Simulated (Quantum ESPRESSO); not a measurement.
GaSb3: equation of state with PBEsol

GaSb3:

```
CELL_PARAMETERS angstrom
0.00000 3.73060 3.73060
3.73060 0.00000 3.73060
3.73060 3.73060 0.00000
ATOMIC_POSITIONS crystal
Sb 0.50000 0.50000 0.50000
Sb 0.75000 0.75000 0.75000
Sb 0.25000 0.25000 0.25000
Ga 0.00000 0.00000 0.00000
```

The cell comes from a database or a generator and needn't be the stable form of this composition.

* Program: Quantum ESPRESSO 7.5
* Task: equation of state
* Functional: PBEsol
* Potentials or basis: GBRV 1.5 PBEsol
* Cutoff: 762 eV
* Density cutoff: 6095 eV
* k mesh: 6 × 6 × 6
* Occupations: fermi-dirac, width 0.05 eV
* Spin: no spin polarisation

```yaml
Equilibrium_volume: "24.27 Å³/atom (rough: see the caveat)"
Bulk_modulus: 56 GPa (rough)
```

Energy against volume, from the lowest point:
```tsv
volume (Å³/atom)	energy (meV/atom)
24.402	0.00
24.922	2.82
25.441	9.14
25.960	18.53
26.479	30.68
26.998	45.36
27.518	62.35
```

All runs of the series together: 7.8 min on 2 threads of Arm Neoverse V2 (shared host).

Caveat: the minimum lies near or beyond the end of the volumes run. The run has no spin-orbit coupling, so splittings on Sb are missing.
